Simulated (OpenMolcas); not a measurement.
# Sc²⁺ among point charges: CASSCF and CASPT2 levels and susceptibility

Aim: the splitting of the states of Sc²⁺ in the field of 6 point charges, its lowest levels with spin-orbit coupling and its magnetic susceptibility.

Method: state-averaged CASSCF and CASPT2, spin-orbit coupling by RASSI with atomic mean-field integrals. Code: OpenMolcas 26.06.

### Step 1. What is computed

```
Species                           : Sc²⁺ (scandium, Z = 21, 19 electrons)
Basis                             : ANO-RCC-VDZP [5s4p2d1f], 34 functions
Scalar Hamiltonian                : DKH2, point nucleus
Inactive shells                   : 1s 2s 2p 3s 3p
Active space                      : 1 electron in 5 orbitals (3d)
Some configurations of this space : 3d
Orbitals                          : optimised for each spin and parity, averaged over all roots
```

The outer shells:

3d
```
3d [↑ ][  ][  ][  ][  ]
```

The ion sits among 6 point charges of -0.65 e arranged as a trigonal prism (D3h), 2 Å from the ion, with a polar angle of 55.5° against the regular 49.1°.

The work runs as a chain of OpenMolcas steps in one folder; each step below is one input file. Labels, J, g values, rates, χT and fits are worked out afterwards by a script from the matrices that RASSI stores.

### Step 2. Basis and integrals

The input, a.inp:

```
&GATEWAY
Coord
1

Sc 0.0 0.0 0.0
Basis=ANO-RCC-VDZP
Group=NoSym
NoMove
AngMom=0.0 0.0 0.0
AMFI
XField
6 Angstrom 0
1.647916 0.000000 1.133301 -0.650000
-0.823958 1.427137 1.133301 -0.650000
-0.823958 -1.427137 1.133301 -0.650000
1.647916 0.000000 -1.133301 -0.650000
-0.823958 1.427137 -1.133301 -0.650000
-0.823958 -1.427137 -1.133301 -0.650000
&SEWARD
```

The run is started by

```bash
$ OMP_NUM_THREADS=1 MOLCAS_MEM=1689 MOLCAS_PROJECT=a pymolcas a.inp > a.log
```

Log:

```text
Basis set label: SC.ANO-RCC...5S4P2D1F.

      Electronic valence basis set:
      ------------------
      Associated Effective Charge  21.000000 au
      Associated Actual Charge     21.000000 au
      Nuclear Model: Point charge

      Shell  nPrim  nBasis  Cartesian Spherical Contaminant
         s      21       5        X
         p      15       4        X
         d      10       2                 X
         f       6       1                 X
                  Relativistic Douglas-Kroll-Hess integrals:
                    - DKH order of Hamiltonian: 2
                    - DKH order of Properties : 0
                  Atomic mean-field integrals
```

### Step 3. Reference wave functions, doublets, 5 roots

The input, a.inp:

```
&RASSCF
FileOrb=start.orb
Symmetry=1
Spin=2
nActEl=1 0 0
Inactive=9
Ras2=5
CIRoot=5 5 1
SDav=5
CIMx=300
Iter=120 100
PrWF=0.3
OrbListing=Nothing
MaxOrb=0
>>> COPY $Project.JobIph JOB001
```

The run is started by

```bash
$ OMP_NUM_THREADS=1 MOLCAS_MEM=1689 MOLCAS_PROJECT=a pymolcas a.inp > a.log
```

start.orb holds the contracted functions of the basis, ordered by shell, or the orbitals of the step before.

Log, cut to the lines that bear on the results:

```text
[...]
      Number of active orbitals                  5
[...]
      Spin quantum number                      0.5
[...]
      Active orbitals                            5
[...]
      Number of CSFs                             5
      Number of root(s) required                 5
[...]
      Convergence after 14 iterations
[...]
      Natural orbitals and occupation numbers for root  1
      sym 1:   0.000000   0.000000   1.000000   0.000000   0.000000
      Natural orbitals and occupation numbers for root  2
      sym 1:   0.000000   0.000000   0.000000   0.000000   1.000000
      Natural orbitals and occupation numbers for root  3
      sym 1:   1.000000   0.000000   0.000000   0.000000   0.000000
::    RASSCF root number  1 Total energy:   -764.71145310
::    RASSCF root number  2 Total energy:   -764.70379517
::    RASSCF root number  3 Total energy:   -764.70379517
::    RASSCF root number  4 Total energy:   -764.69205894
::    RASSCF root number  5 Total energy:   -764.69205894
```

### Step 4. RASSI: spin-orbit coupling between the states

The input, a.inp:

```
&RASSI
NrOfJobIphs=1 5
1 2 3 4 5
IphNames
JOB001
EJob
SpinOrbit
DIPRint=1.0
SOCoupling=1000.0
Subsets=2
Property=9
'ANGMOM' 1 'ANGMOM' 2 'ANGMOM' 3 'MLTPL  1' 1 'MLTPL  1' 2 'MLTPL  1' 3
'AMFI' 1 'AMFI' 2 'AMFI' 3
SOProperty=3
'ANGMOM' 1 'ANGMOM' 2 'ANGMOM' 3
```

Log, cut to the lines that bear on the results:

```text
SPIN-FREE ENERGIES:
  (Shifted by EMIN (a.u.) =       -764.7114531037)
 SF State       Relative EMIN(au)   Rel lowest level(eV)    D:o, cm**(-1)      L_eff
     1             0.0000000000        0.0000000000              0.0000         2.0
     2             0.0076579342        0.2083830059           1680.7223         1.9
     3             0.0076579342        0.2083830059           1680.7223         1.9
     4             0.0193941637        0.5277420787           4256.5269         2.0
     5             0.0193941642        0.5277420920           4256.5270         2.0
     Dipole printing threshold changed to   1.00000000E+00
[...]
Eigenvalues of complex Hamiltonian:
   -----------------------------------
  (Shifted by EMIN (a.u.) =       -764.7114531037)
 SO State       Relative EMIN(au)   Rel lowest level(eV)    D:o, cm**(-1)     J-value
     1            -0.0000090181        0.0000000000              0.0000         2.1
     2            -0.0000090181        0.0000000000              0.0000         2.1
     3             0.0073363777        0.1998784027           1612.1280         1.1
     4             0.0073363777        0.1998784027           1612.1280         1.1
     5             0.0079701087        0.2171231024           1751.2159         1.1
     6             0.0079701087        0.2171231024           1751.2159         1.1
     7             0.0192277102        0.5234580455           4221.9739         1.9
     8             0.0192277102        0.5234580455           4221.9739         1.9
     9             0.0195790178        0.5330176112           4299.0770         1.9
    10             0.0195790178        0.5330176112           4299.0770         1.9
Weights of the five most important spin-orbit-free states for each spin-orbit state.
[...]
```

These steps took 1.8 s in all on 1 thread, shared host.

States without spin-orbit coupling:

```tsv
state	degeneracy	E (cm-1)	free-ion L (%)
2A1	1	0	D (100)
2E	2	1681	D (100)
2E	2	4257	D (100)
```

With spin-orbit coupling:

| E (cm-1) | Degeneracy | Label | 2S+1 | g |
| --- | --- | --- | --- | --- |
| 0.0 | 2 | E1/2 | 2 | 1.90 1.90 2.00 |
| 1612 | 2 | E3/2 | 2 | 0.00 0.00 1.85 |
| 1751 | 2 | E1/2 | 2 | 0.00 0.00 5.85 |
| 4222 | 2 | E1/2 | 2 | 0.00 0.11 0.11 |
| 4299 | 2 | E3/2 | 2 | 0.00 0.00 4.00 |

Labels of spin-orbit levels are those of the rotation subgroup (D3 for D3h). Principal g values are given for doublets only; a zero marks a field direction without first-order Zeeman splitting.

Powder χT (cm³ K/mol): 0.35 at 2 K, 0.35 at 5 K, 0.35 at 10 K, 0.35 at 20 K, 0.36 at 50 K, 0.37 at 100 K, 0.39 at 150 K, 0.40 at 200 K, 0.41 at 250 K, 0.42 at 300 K.

### Step 5. CASPT2: IPEA 0.25, imaginary shift 0.1 (closed shells correlated: 3s 3p)

The input, a.inp:

```
>>> COPY JOB001 $Project.JobIph
&CASPT2
Multistate=5 1 2 3 4 5
NoMult
Frozen=5
IPEA=0.25
Imaginary=0.1
MaxIter=60
WThr=0.0 0.3 0.05
PrWF=0.5
NoMix
```

The run is started by

```bash
$ OMP_NUM_THREADS=1 MOLCAS_MEM=1689 MOLCAS_PROJECT=a pymolcas a.inp > a.log
```

Log:

```text
Orbital specifications:
      -----------------------

      Symmetry species                           1
                                                 a
      Frozen orbitals                            5
      Inactive orbitals                          4
      Active orbitals                            5
      Secondary orbitals                        20
      Deleted orbitals                           0
      Number of basis functions                 34
Type of calculation                        SS-CASPT2
      Fock operator                              state-specific
      IPEA shift                                 0.25
      Real shift                                 0.00
      Imaginary shift                            0.10
      The input orbitals will be transformed to quasi-canonical
Reference energy:        -764.7114531037
      E2 (Non-variational):      -0.2151367584
      Shift correction:          -0.0001110300
      E2 (Variational):          -0.2152477884
      Total energy:            -764.9267008921
      Residual norm:              0.0000000683
      Reference weight:           0.95552
      Contributions to the CASPT2 correlation energy
      Active & Virtual Only:         -0.0000000007
      One Inactive Excited:          -0.0390046063
      Two Inactive Excited:          -0.1761321515
Reference energy:        -764.7037951695
      E2 (Non-variational):      -0.2158081361
      Shift correction:          -0.0001124784
      E2 (Variational):          -0.2159206145
      Total energy:            -764.9197157840
      Residual norm:              0.0000001580
      Reference weight:           0.95520
      Contributions to the CASPT2 correlation energy
      Active & Virtual Only:          0.0000000001
      One Inactive Excited:          -0.0394185159
      Two Inactive Excited:          -0.1763896203
::    CASPT2 Root  1     Total energy:   -764.92670089
::    CASPT2 Root  2     Total energy:   -764.91971578
::    CASPT2 Root  3     Total energy:   -764.91922390
::    CASPT2 Root  4     Total energy:   -764.90704737
::    CASPT2 Root  5     Total energy:   -764.90704750
```

Time for this run: 0.57 s (1 thread, shared host).

SS-CASPT2: lowest energy less the reference's lowest, -0.2152 hartree; reference weights 0.955 to 0.956.

Spin-free states, with their symmetry labels:

```tsv
state	degeneracy	E (cm-1)	free-ion L (%)
2A1	1	0	D (100)
2E	2	1587	D (100)
2E	2	4313	D (100)
```

With spin-orbit coupling:

```
E (cm-1)  Degeneracy  Label  2S+1               g
       0           2   E1/2     2  1.90 1.90 2.00
    1520           2   E3/2     2  0.00 0.00 1.85
    1660           2   E1/2     2  0.00 0.00 5.85
    4280           2   E1/2     2  0.00 0.11 0.11
    4360           2   E3/2     2  0.00 0.00 4.00
```

Powder χT (cm³ K/mol): 0.35 at 2 K, 0.35 at 5 K, 0.35 at 10 K, 0.36 at 20 K, 0.36 at 50 K, 0.37 at 100 K, 0.39 at 150 K, 0.40 at 200 K, 0.41 at 250 K, 0.42 at 300 K.

### Step 6. The methods side by side

A. CASSCF
B. SS-CASPT2, IPEA 0.25, imaginary shift 0.1 (closed shells correlated: 3s 3p)

```tsv
method	ground state	first state of that spin (cm-1)	first gap with spin-orbit (cm-1)	χT at 300 K
A	2A1	2E 1681	1612.1	0.42
B	2A1	2E 1587	1518.5	0.42
```

### Step 7. Outcome

| quantity | value |
| --- | --- |
| method | SS-CASPT2, IPEA 0.25, imaginary shift 0.1 (closed shells correlated: 3s 3p) |
| spin-free ground state | 2A1, 1-fold in its orbital part |
| first state of the same spin within the active space | 2E at 1590 cm⁻¹ |
| lowest level | 2-fold E1/2, g = 1.90, 1.90, 2.00 |
| next level | 1518.5 cm⁻¹ |
| χT at 300 K | 0.42 cm³ K/mol |
| effective moment at 300 K | 1.84 μB |

Cost by method:

```tsv
method	time of its own steps	time with the reference
A. CASSCF	1.8 s	1.8 s
B. SS-CASPT2, IPEA 0.25, imaginary shift 0.1, +3s 3p	0.57 s	2.4 s
```

Times are of one thread on a shared host.

In words: The spin-free ground state (2A1) comes to 100 % from free-ion D terms and keeps the highest spin of the shell. χT at 300 K is 0.42, against 0.38 cm³ K/mol for the spin alone, so orbital moment adds to it. CASPT2 does not keep the components of a term degenerate, and the means are used. The field of point charges can differ much from that of real complexes. This is an electrostatic model: the charges have no orbitals.
